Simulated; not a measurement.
# Sr3SbN: how the settings move a single-point run

Question: which choices in the input matter for Sr3SbN?

Program: an electronic-structure code. Level of theory: reference: DFT, PBE, plane waves, PAW. These are calculated values, not measurements.

1 further run of the same task is left out (it didn't finish).

**1. The structure to begin with**

The structure is cubic, space group Pm-3m (No. 221). Conventional cell: a = 5.186 Å, b = 5.186 Å, c = 5.186 Å, α = 90.00°, β = 90.00°, γ = 90.00°. Sr (site symmetry 4/mmm) is surrounded by 2 N at 2.59 Å. Around Sb (site symmetry m-3m) lie 12 Sr at 3.67 Å. N (site symmetry m-3m) is surrounded by 6 Sr at 2.59 Å.

Structure file:

```
CELL_PARAMETERS angstrom
5.18646 0.00000 0.00000
0.00000 5.18646 0.00000
0.00000 0.00000 5.18646
ATOMIC_POSITIONS crystal
Sr 0.00000 0.50000 0.50000
Sr 0.50000 0.50000 0.00000
Sr 0.50000 0.00000 0.50000
Sb 0.00000 0.00000 0.00000
N 0.50000 0.50000 0.50000
```

**2. Reference**

input.yaml reads:

```yaml
crystal:
  lattice:
    - [5.1864615335, 0.0, 0.0]
    - [0.0, 5.1864615335, 0.0]
    - [0.0, 0.0, 5.1864615335]
  atoms:
    - { symbol: Sr, position: [0.0, 0.5, 0.5] }
    - { symbol: Sr, position: [0.5, 0.5, 0.0] }
    - { symbol: Sr, position: [0.5, 0.0, 0.5] }
    - { symbol: Sb, position: [0.0, 0.0, 0.0] }
    - { symbol: "N", position: [0.5, 0.5, 0.5] }
kpoints:
  mp_grid: { grid: [4, 4, 4] }
hamiltonian:
  xc: pbe
scf:
  occupations: { method: fixed }
  n_extra_bands: 5
output:
  forces: true
  stress: true
  eigenvalues: true
```

Started as:

```
$ dft run input.yaml --threads 4 --pin off --max-ram 4608MiB --backend cpu --events-out ev --progress --plain --runs-dir out
```

Excerpt of the output:

```text
[...]
Basis set: ecut = 420 eV, 2777 PW (Γ), exchange–correlation on 72×72×72 points (8 copies of the dense FFT grid, shifted against one another)
[...]
k-points: 10 of 64
[...]
SCF iter   1: F=—  HF=-17505.761134 eV  |F-HF|=—  |Δ(HF+E_count)|=         —  Δρ=1.15e-3  dr2=5.58e-3  ethr=1.77e-3  ⟨swp⟩=5.7  Hψ=1208  notcnv=0  defer=21
preconditioner: auto → Resta (q_TF=auto, 2.299 Å⁻¹)  ε∞=2.9  [insulator: Δε(μ)=0.285 eV  Ē_g=13.162 eV  n_scr=26 (ndim 8)  ℏωp=18.3 eV  f_vac=0.000  ε∞_Penn≈2.9]
SCF iter   2: F=—  HF=-17505.763815 eV  |F-HF|=—  |Δ(HF+E_count)|=   2.68e-3  Δρ=9.57e-4  dr2=1.92e-3  ethr=1.12e-5  ⟨swp⟩=3.9  Hψ=846  notcnv=0  defer=29
[...]
SCF iter   7: F=—  HF=-17505.763295 eV  |F-HF|=—  |Δ(HF+E_count)|=   4.38e-8  Δρ=8.57e-6  dr2=1.29e-7  ethr=2.00e-10  ⟨swp⟩=15.0  Hψ=2031  notcnv=0
SCF iter   8: F=-17505.763295 eV  HF=-17505.763295 eV  |F-HF|=1.06e-8  |Δ(HF+E_count)|=   1.64e-8  Δρ=2.68e-6  dr2=1.46e-8  ethr=2.00e-10  ⟨swp⟩=4.3  Hψ=1016  notcnv=0
[...]
SCF converged after 8 iterations
Free energy (F): -17505.763295 eV
[...]
E sigma→0 (E₀):  -17505.763295 eV
Fermi energy:    8.565056 eV
[...]
  P = ⅓ Tr σ = 0.5739 GPa (5.739 kbar)
[...]
```

Wall time 1.7 s (4 threads of Arm Neoverse N1, shared host); peak memory 0.42 GiB.

**3. Changing settings: preconditioner none**

Changes to input.yaml since step 2:

```diff
@@ -18,2 +18,3 @@
   n_extra_bands: 5
+  mixing: { preconditioner: none }
 output:
```

Started as:

```
$ dft run input.yaml --threads 4 --pin off --max-ram 4608MiB --backend cpu --events-out ev --progress --plain --runs-dir out
```

The log of the run:

```text
Warning: RAYON_NUM_THREADS=4 ignored (pool sized by the plan → 4); use --threads N
scf.n_extra_bands = 5 over 25 filled bands (N_el = 50.0): the run solves 30 bands
Engine: dft, aarch64-unknown-linux-gnu
Pseudopotentials: kind: paw
Pseudopotential: Sr, paw, valence charge 10, recommended cutoff 420 eV (normal), Sr.paw
Pseudopotential: Sb, paw, valence charge 15, recommended cutoff 420 eV (normal), Sb.paw
Pseudopotential: N, paw, valence charge 5, recommended cutoff 420 eV (normal), N.paw
Functional definition: PBE
  parameter kappa = 0.804
  parameter beta = 0.06672455060314922
  exchange = pbe_x(kappa = kappa, mu = beta*pi^2/3)
  correlation = pbe_c(beta = beta)
Crystal: 5 atoms, lattice volume = 139.513 Å³
Basis set: ecut = 420 eV, 2777 PW (Γ), exchange–correlation on 72×72×72 points (8 copies of the dense FFT grid, shifted against one another)
Bands: 30, of which v1, the nominal top of the filled ones, is band 25 counted from 1 (24 counted from 0)
Symmetry: 48 space group operations
Space group: Pm-3m (ITA 221), of the structure as read, at distance tolerance 5.2e-5 Å
k-points: 10 of 64
Non-local potential: Sr, projectors of the file, l = 0: 3, l = 1: 2, l = 2: 2
Non-local potential: Sb, projectors of the file, l = 0: 2, l = 1: 2, l = 2: 2, l = 3: 2
Non-local potential: N, projectors of the file, l = 0: 2, l = 1: 2, l = 2: 1
PAW form: soft (Blöchl's): semilocal exchange-correlation on the pseudo side does not see the compensation charge
PAW one-centre angular grid: Sr, 110 points (default); XC on 64 Gauss nodes
PAW one-centre angular grid: Sb, 590 points (default); XC on 64 Gauss nodes
PAW one-centre angular grid: N, 110 points (default); XC on 64 Gauss nodes
Initial density: superposition of atomic densities (neutral atoms: chi_scale 0, normalization atom), corrected by the library's trained network
Initial wavefunctions: pseudopotential atomic-orbital guess
Functional: x = pbe(κ = 0.804, μ = 0.2195149727645171), c = pbe(β = 0.06672455060314922)
SCF iter   1: F=—  HF=-17505.761134 eV  |F-HF|=—  |Δ(HF+E_count)|=         —  Δρ=1.15e-3  dr2=5.58e-3  ethr=1.77e-3  ⟨swp⟩=5.7  Hψ=1208  notcnv=0  defer=21
SCF iter   2: F=—  HF=-17505.764109 eV  |F-HF|=—  |Δ(HF+E_count)|=   2.97e-3  Δρ=1.51e-3  dr2=4.60e-3  ethr=1.12e-5  ⟨swp⟩=3.6  Hψ=846  notcnv=0  defer=29
SCF iter   3: F=—  HF=-17505.763538 eV  |F-HF|=—  |Δ(HF+E_count)|=   5.71e-4  Δρ=7.06e-4  dr2=9.15e-4  ethr=9.19e-6  ⟨swp⟩=2.4  Hψ=401  notcnv=0  defer=27
SCF iter   4: F=—  HF=-17505.763443 eV  |F-HF|=—  |Δ(HF+E_count)|=   9.43e-5  Δρ=2.43e-4  dr2=6.60e-5  ethr=1.83e-6  ⟨swp⟩=2.0  Hψ=367  notcnv=0  defer=25
SCF iter   5: F=—  HF=-17505.763292 eV  |F-HF|=—  |Δ(HF+E_count)|=   1.51e-4  Δρ=5.51e-5  dr2=2.87e-6  ethr=1.32e-7  ⟨swp⟩=2.0  Hψ=365  notcnv=0  defer=17
SCF iter   6: F=-17505.763295 eV  HF=-17505.763295 eV  |F-HF|=7.60e-8  |Δ(HF+E_count)|=   2.64e-6  Δρ=8.64e-6  dr2=5.86e-8  ethr=2.00e-10  ⟨swp⟩=14.4  Hψ=2216  notcnv=0
SCF 1 converged in 6 iterations: F = -17505.763295 eV  dr2 = 5.86e-8
SCF converged after 6 iterations
Free energy (F): -17505.763295 eV
Harris-Foulkes:  -17505.763295 eV  (|F-HF|=7.60e-8)
Internal energy: -17505.763295 eV  (E = F + TS)
E sigma→0 (E₀):  -17505.763295 eV
Fermi energy:    8.565069 eV
--- Per-component energies (eV) ---
  E_band       = -426.786880
  E_kinetic    = 1074.292448
  E_local      = -3784.653535  (includes V_loc(G=0)·N_el)
  E_nonlocal   = 1014.747987
  E_hartree    = 1284.008924
  E_xc         = -720.451392
  E_vxc        = -661.465620  (∫ρ·V_xc dr)
  E_paw        = -12787.490673  (= ΣΔE_a)
  E_vpaw       = -637.725325  (= ΣTr[D̂ρ^β])
  E_aug_tail   = 0.000086  (compensation charges beyond the density's cutoff)
  E_ewald      = -3586.217142
  E_smearing   = -0.000000  (= −TS)
  E_closure    = -0.000000  (closes the sum)
  Σ components = -17505.763295   (vs F -17505.763295, Δ=0.00e0)
--- Forces (eV/Å), atoms counted from 1 ---
  atom   1  Sr     0.00000000     0.00000000     0.00000000
  atom   2  Sr     0.00000000    -0.00000000     0.00000000
  atom   3  Sr    -0.00000000     0.00000000    -0.00000000
  atom   4  Sb    -0.00000000     0.00000000     0.00000000
  atom   5  N      0.00000000    -0.00000000    -0.00000000
  max |Σ_I F_I| component: 7.69e-30 eV/Å
--- Stress (GPa, compression-positive) ---
        0.573852       0.000000       0.000000
        0.000000       0.573852       0.000000
        0.000000       0.000000       0.573852
  P = ⅓ Tr σ = 0.5739 GPa (5.739 kbar)
--- Band table (eV; the first three rows and the last of 10) ---
  k-point 0: bands = ["-26.4757", "-26.3691", "-26.3691", "-19.3956", "-19.3956", "-19.3956", "-19.3927", "-19.3927", "-8.8180", "-8.8180", "-8.8180", "-8.5352", "-8.5352", "-8.5352", "-8.1547", "-8.1547", "-8.1547", "-3.3192", "-0.1167", "7.5929", "7.5929", "7.5929", "8.5651", "8.5651", "8.5651", "8.8330", "8.8330", "9.6086", "9.9253", "9.9253"]
  k-point 1: bands = ["-26.4621", "-26.3825", "-26.3689", "-19.3957", "-19.3957", "-19.3956", "-19.3928", "-19.3925", "-8.7750", "-8.7716", "-8.7716", "-8.5537", "-8.5537", "-8.5429", "-8.2962", "-8.1853", "-8.1853", "-3.0734", "0.0313", "6.3525", "7.4219", "7.4219", "7.5423", "8.1785", "8.1785", "9.3098", "9.6428", "10.1636", "10.9763", "10.9763"]
  k-point 2: bands = ["-26.4401", "-26.4042", "-26.3687", "-19.3958", "-19.3958", "-19.3956", "-19.3929", "-19.3923", "-8.7019", "-8.7019", "-8.6834", "-8.5944", "-8.5944", "-8.5505", "-8.4807", "-8.2170", "-8.2170", "-2.8207", "0.1943", "5.6133", "6.8544", "7.2508", "7.2508", "7.9922", "7.9922", "10.0417", "10.5612", "10.5963", "11.5079", "11.7039"]
  k-point 9: bands = ["-26.4034", "-26.4034", "-26.4034", "-19.3955", "-19.3955", "-19.3955", "-19.3922", "-19.3922", "-9.1987", "-8.8555", "-8.8555", "-8.8555", "-8.3500", "-8.3500", "-8.3500", "-8.0302", "-8.0302", "-2.0078", "0.2006", "6.2182", "6.2182", "6.2182", "6.9583", "6.9583", "6.9583", "10.4432", "10.4432", "10.4432", "11.8867", "12.0935"]
```

It took 1.5 s on 4 threads of Arm Neoverse N1, shared host; peak memory 0.42 GiB.

With the changed mixing the energy agrees within 0.5 meV/atom. Cost: 6 SCF cycles against 8.

**4. Changing settings: occupations.method tetrahedron**

Changes to input.yaml since step 2:

```diff
@@ -16,3 +16,3 @@
 scf:
-  occupations: { method: fixed }
+  occupations: { method: tetrahedron }
   n_extra_bands: 5
```

Started as:

```
$ dft run input.yaml --threads 4 --pin off --max-ram 4608MiB --backend cpu --events-out ev --progress --plain --runs-dir out
```

The log of the run:

```text
Warning: output.forces, output.stress, relax.cell or npt_langevin: where a Kohn–Sham band that disperses or a degenerate level is filled in part under the method tetrahedron, the forces or the stress that this run publishes need not agree with its energy (scf.occupations.method in the input reference, under Limitations); prefer a smearing scheme for the forces or the stress
Warning: RAYON_NUM_THREADS=4 ignored (pool sized by the plan → 4); use --threads N
scf.n_extra_bands = 5 over 25 filled bands (N_el = 50.0): the run solves 30 bands
[... 10 set-up lines as earlier in the session ...]
Crystal: 5 atoms, lattice volume = 139.513 Å³
Basis set: ecut = 420 eV, 2777 PW (Γ), exchange–correlation on 72×72×72 points (8 copies of the dense FFT grid, shifted against one another)
Bands: 30, of which v1, the nominal top of the filled ones, is band 25 counted from 1 (24 counted from 0)
[... 2 set-up lines as earlier in the session ...]
k-points: 10 of 64
[... 10 set-up lines as earlier in the session ...]
SCF iter   1: F=—  HF=-17505.763066 eV  |F-HF|=—  |Δ(HF+E_count)|=         —  Δρ=1.22e-3  dr2=5.34e-3  ethr=1.77e-3  ⟨swp⟩=9.8  Hψ=1662  notcnv=0
preconditioner: auto → Resta (q_TF=auto, 2.299 Å⁻¹)  ε∞=2.9  [insulator: Δε(μ)=0.285 eV  Ē_g=13.147 eV  n_scr=26 (ndim 8)  ℏωp=18.3 eV  f_vac=0.000  ε∞_Penn≈2.9]
SCF iter   2: F=—  HF=-17505.763700 eV  |F-HF|=—  |Δ(HF+E_count)|=   6.35e-4  Δρ=7.17e-4  dr2=1.34e-3  ethr=1.07e-5  ⟨swp⟩=3.7  Hψ=842  notcnv=0  defer=10
SCF iter   3: F=—  HF=-17505.763691 eV  |F-HF|=—  |Δ(HF+E_count)|=   8.92e-6  Δρ=7.63e-4  dr2=1.16e-3  ethr=2.68e-6  ⟨swp⟩=3.9  Hψ=558  notcnv=0  defer=11
SCF iter   4: F=—  HF=-17505.763482 eV  |F-HF|=—  |Δ(HF+E_count)|=   2.09e-4  Δρ=1.49e-4  dr2=4.53e-5  ethr=2.33e-6  ⟨swp⟩=2.6  Hψ=412  notcnv=0  defer=10
SCF iter   5: F=—  HF=-17505.763294 eV  |F-HF|=—  |Δ(HF+E_count)|=   1.88e-4  Δρ=6.97e-5  dr2=1.06e-5  ethr=9.06e-8  ⟨swp⟩=2.7  Hψ=485  notcnv=0  defer=10
SCF iter   6: F=—  HF=-17505.763295 eV  |F-HF|=—  |Δ(HF+E_count)|=   9.46e-7  Δρ=1.49e-5  dr2=4.09e-7  ethr=2.13e-8  ⟨swp⟩=3.1  Hψ=481  notcnv=0  defer=10
SCF iter   7: F=-17505.763295 eV  HF=-17505.763295 eV  |F-HF|=6.05e-9  |Δ(HF+E_count)|=   1.07e-7  Δρ=5.29e-6  dr2=3.10e-8  ethr=2.00e-10  ⟨swp⟩=7.8  Hψ=1388  notcnv=0
SCF 1 converged in 7 iterations: F = -17505.763295 eV  dr2 = 3.10e-8
SCF converged after 7 iterations
Stability not checked: this state was not tested for a lower state beside it, because cold or Methfessel-Paxton smearing, or corrected tetrahedra, fill the levels in a way that the test cannot read (fill_not_monotonic; see scf.lower_state_search)
Free energy (F): -17505.763295 eV
Harris-Foulkes:  -17505.763295 eV  (|F-HF|=6.05e-9)
Internal energy: -17505.763295 eV  (E = F + TS)
E sigma→0 (E₀):  -17505.763295 eV
Fermi energy:    8.565067 eV
--- Per-component energies (eV) ---
  E_band       = -426.784420
  E_kinetic    = 1074.291708
  E_local      = -3784.649748  (includes V_loc(G=0)·N_el)
  E_nonlocal   = 1014.746072
  E_hartree    = 1284.007050
  E_xc         = -720.451197
  E_vxc        = -661.465428  (∫ρ·V_xc dr)
  E_paw        = -12787.490125  (= ΣΔE_a)
  E_vpaw       = -637.724639  (= ΣTr[D̂ρ^β])
  E_aug_tail   = 0.000086  (compensation charges beyond the density's cutoff)
  E_ewald      = -3586.217142
  E_smearing   = -0.000000  (= −TS)
  E_closure    = -0.000000  (closes the sum)
  Σ components = -17505.763295   (vs F -17505.763295, Δ=0.00e0)
--- Forces (eV/Å), atoms counted from 1 ---
  atom   1  Sr     0.00000000     0.00000000    -0.00000000
  atom   2  Sr    -0.00000000    -0.00000000    -0.00000000
  atom   3  Sr    -0.00000000    -0.00000000     0.00000000
  atom   4  Sb     0.00000000    -0.00000000    -0.00000000
  atom   5  N      0.00000000    -0.00000000    -0.00000000
  max |Σ_I F_I| component: 1.36e-29 eV/Å
--- Stress (GPa, compression-positive) ---
        0.573845       0.000000       0.000000
        0.000000       0.573845       0.000000
        0.000000       0.000000       0.573845
  P = ⅓ Tr σ = 0.5738 GPa (5.738 kbar)
--- Band table (eV; the first three rows and the last of 10) ---
  k-point 0: bands = ["-26.4757", "-26.3690", "-26.3690", "-19.3955", "-19.3955", "-19.3955", "-19.3926", "-19.3926", "-8.8180", "-8.8180", "-8.8180", "-8.5352", "-8.5352", "-8.5352", "-8.1546", "-8.1546", "-8.1546", "-3.3192", "-0.1167", "7.5929", "7.5929", "7.5929", "8.5651", "8.5651", "8.5651", "8.8330", "8.8330", "9.6086", "9.9253", "9.9253"]
  k-point 1: bands = ["-26.4620", "-26.3824", "-26.3688", "-19.3956", "-19.3956", "-19.3955", "-19.3927", "-19.3924", "-8.7749", "-8.7715", "-8.7715", "-8.5537", "-8.5537", "-8.5429", "-8.2961", "-8.1853", "-8.1853", "-3.0734", "0.0312", "6.3525", "7.4219", "7.4219", "7.5423", "8.1785", "8.1785", "9.3098", "9.6428", "10.1636", "10.9764", "10.9764"]
  k-point 2: bands = ["-26.4400", "-26.4041", "-26.3686", "-19.3957", "-19.3957", "-19.3955", "-19.3928", "-19.3922", "-8.7018", "-8.7018", "-8.6834", "-8.5944", "-8.5944", "-8.5505", "-8.4806", "-8.2169", "-8.2169", "-2.8206", "0.1943", "5.6133", "6.8544", "7.2508", "7.2508", "7.9922", "7.9922", "10.0416", "10.5612", "10.5963", "11.5079", "11.7039"]
  k-point 9: bands = ["-26.4033", "-26.4033", "-26.4033", "-19.3954", "-19.3954", "-19.3954", "-19.3921", "-19.3921", "-9.1986", "-8.8555", "-8.8555", "-8.8555", "-8.3500", "-8.3500", "-8.3500", "-8.0301", "-8.0301", "-2.0077", "0.2006", "6.2182", "6.2182", "6.2182", "6.9583", "6.9583", "6.9583", "10.4432", "10.4432", "10.4432", "11.8867", "12.0935"]
```

Run time: 1.5 s. Hardware: 4 threads of Arm Neoverse N1, shared host; peak memory 0.42 GiB.

The changed input (smearing) leaves the energy the same to the digits printed. Cost: 7 SCF cycles against 8.

**5. Changing settings: xc_grid 3**

Changes to input.yaml since step 2:

```diff
@@ -22 +22,3 @@
   eigenvalues: true
+basis:
+  xc_grid: 3
```

Started as:

```
$ dft run input.yaml --threads 4 --pin off --max-ram 4608MiB --backend cpu --events-out ev --progress --plain --runs-dir out
```

The log of the run:

```text
Warning: RAYON_NUM_THREADS=4 ignored (pool sized by the plan → 4); use --threads N
scf.n_extra_bands = 5 over 25 filled bands (N_el = 50.0): the run solves 30 bands
[... 10 set-up lines as earlier in the session ...]
Crystal: 5 atoms, lattice volume = 139.513 Å³
Basis set: ecut = 420 eV, 2777 PW (Γ), exchange–correlation on 108×108×108 points (27 copies of the dense FFT grid, shifted against one another)
Bands: 30, of which v1, the nominal top of the filled ones, is band 25 counted from 1 (24 counted from 0)
[... 2 set-up lines as earlier in the session ...]
k-points: 10 of 64
[... 10 set-up lines as earlier in the session ...]
SCF iter   1: F=—  HF=-17505.760959 eV  |F-HF|=—  |Δ(HF+E_count)|=         —  Δρ=1.15e-3  dr2=5.58e-3  ethr=1.77e-3  ⟨swp⟩=5.7  Hψ=1208  notcnv=0  defer=21
preconditioner: auto → Resta (q_TF=auto, 2.299 Å⁻¹)  ε∞=2.9  [insulator: Δε(μ)=0.285 eV  Ē_g=13.163 eV  n_scr=26 (ndim 8)  ℏωp=18.3 eV  f_vac=0.000  ε∞_Penn≈2.9]
SCF iter   2: F=—  HF=-17505.763643 eV  |F-HF|=—  |Δ(HF+E_count)|=   2.68e-3  Δρ=9.56e-4  dr2=1.92e-3  ethr=1.12e-5  ⟨swp⟩=3.9  Hψ=846  notcnv=0  defer=29
SCF iter   3: F=—  HF=-17505.763445 eV  |F-HF|=—  |Δ(HF+E_count)|=   1.98e-4  Δρ=6.45e-4  dr2=9.31e-4  ethr=3.84e-6  ⟨swp⟩=2.8  Hψ=407  notcnv=0  defer=27
SCF iter   4: F=—  HF=-17505.763304 eV  |F-HF|=—  |Δ(HF+E_count)|=   1.42e-4  Δρ=1.53e-4  dr2=5.09e-5  ethr=1.86e-6  ⟨swp⟩=2.0  Hψ=376  notcnv=0  defer=26
SCF iter   5: F=—  HF=-17505.763303 eV  |F-HF|=—  |Δ(HF+E_count)|=   1.13e-7  Δρ=6.48e-5  dr2=7.89e-6  ethr=1.02e-7  ⟨swp⟩=2.0  Hψ=365  notcnv=0  defer=16
SCF iter   6: F=—  HF=-17505.763303 eV  |F-HF|=—  |Δ(HF+E_count)|=   4.74e-9  Δρ=1.63e-5  dr2=4.40e-7  ethr=1.58e-8  ⟨swp⟩=2.2  Hψ=398  notcnv=0  defer=16
SCF iter   7: F=—  HF=-17505.763304 eV  |F-HF|=—  |Δ(HF+E_count)|=   4.62e-8  Δρ=8.57e-6  dr2=1.31e-7  ethr=2.00e-10  ⟨swp⟩=14.9  Hψ=2019  notcnv=0
SCF iter   8: F=-17505.763303 eV  HF=-17505.763304 eV  |F-HF|=9.52e-9  |Δ(HF+E_count)|=   1.67e-8  Δρ=2.54e-6  dr2=1.32e-8  ethr=2.00e-10  ⟨swp⟩=4.4  Hψ=1019  notcnv=0
SCF 1 converged in 8 iterations: F = -17505.763303 eV  dr2 = 1.32e-8
SCF converged after 8 iterations
Free energy (F): -17505.763303 eV
Harris-Foulkes:  -17505.763304 eV  (|F-HF|=9.52e-9)
Internal energy: -17505.763303 eV  (E = F + TS)
E sigma→0 (E₀):  -17505.763303 eV
Fermi energy:    8.565054 eV
--- Per-component energies (eV) ---
  E_band       = -426.785634
  E_kinetic    = 1074.291458
  E_local      = -3784.651427  (includes V_loc(G=0)·N_el)
  E_nonlocal   = 1014.747002
  E_hartree    = 1284.008389
  E_xc         = -720.451164
  E_vxc        = -661.465344  (∫ρ·V_xc dr)
  E_paw        = -12787.490505  (= ΣΔE_a)
  E_vpaw       = -637.725192  (= ΣTr[D̂ρ^β])
  E_aug_tail   = 0.000086  (compensation charges beyond the density's cutoff)
  E_ewald      = -3586.217142
  E_smearing   = -0.000000  (= −TS)
  E_closure    = 0.000000  (closes the sum)
  Σ components = -17505.763303   (vs F -17505.763303, Δ=0.00e0)
--- Forces (eV/Å), atoms counted from 1 ---
  atom   1  Sr     0.00000000     0.00000000    -0.00000000
  atom   2  Sr     0.00000000    -0.00000000    -0.00000000
  atom   3  Sr    -0.00000000     0.00000000    -0.00000000
  atom   4  Sb    -0.00000000     0.00000000     0.00000000
  atom   5  N      0.00000000     0.00000000     0.00000000
  max |Σ_I F_I| component: 1.97e-29 eV/Å
--- Stress (GPa, compression-positive) ---
        0.573861       0.000000       0.000000
        0.000000       0.573861       0.000000
        0.000000       0.000000       0.573861
  P = ⅓ Tr σ = 0.5739 GPa (5.739 kbar)
--- Band table (eV; the first three rows and the last of 10) ---
  k-point 0: bands = ["-26.4757", "-26.3690", "-26.3690", "-19.3956", "-19.3956", "-19.3956", "-19.3927", "-19.3927", "-8.8180", "-8.8180", "-8.8180", "-8.5352", "-8.5352", "-8.5352", "-8.1546", "-8.1546", "-8.1546", "-3.3192", "-0.1167", "7.5929", "7.5929", "7.5929", "8.5651", "8.5651", "8.5651", "8.8330", "8.8330", "9.6086", "9.9253", "9.9253"]
  k-point 1: bands = ["-26.4620", "-26.3824", "-26.3688", "-19.3957", "-19.3957", "-19.3956", "-19.3928", "-19.3925", "-8.7749", "-8.7715", "-8.7715", "-8.5537", "-8.5537", "-8.5429", "-8.2962", "-8.1853", "-8.1853", "-3.0734", "0.0312", "6.3525", "7.4219", "7.4219", "7.5423", "8.1785", "8.1785", "9.3098", "9.6429", "10.1636", "10.9763", "10.9763"]
  k-point 2: bands = ["-26.4401", "-26.4041", "-26.3686", "-19.3958", "-19.3958", "-19.3956", "-19.3928", "-19.3923", "-8.7018", "-8.7018", "-8.6834", "-8.5944", "-8.5944", "-8.5505", "-8.4806", "-8.2170", "-8.2170", "-2.8207", "0.1943", "5.6133", "6.8544", "7.2508", "7.2508", "7.9922", "7.9922", "10.0417", "10.5612", "10.5963", "11.5079", "11.7039"]
  k-point 9: bands = ["-26.4033", "-26.4033", "-26.4033", "-19.3955", "-19.3955", "-19.3955", "-19.3922", "-19.3922", "-9.1986", "-8.8555", "-8.8555", "-8.8555", "-8.3500", "-8.3500", "-8.3500", "-8.0301", "-8.0301", "-2.0078", "0.2006", "6.2182", "6.2182", "6.2182", "6.9583", "6.9583", "6.9583", "10.4432", "10.4432", "10.4432", "11.8867", "12.0935"]
```

Wall time 1.7 s (4 threads of Arm Neoverse N1, shared host); peak memory 0.45 GiB.

Changing the numerical grids leaves the energy as it was (0.0 meV/atom).

[end of part 1 of 2]
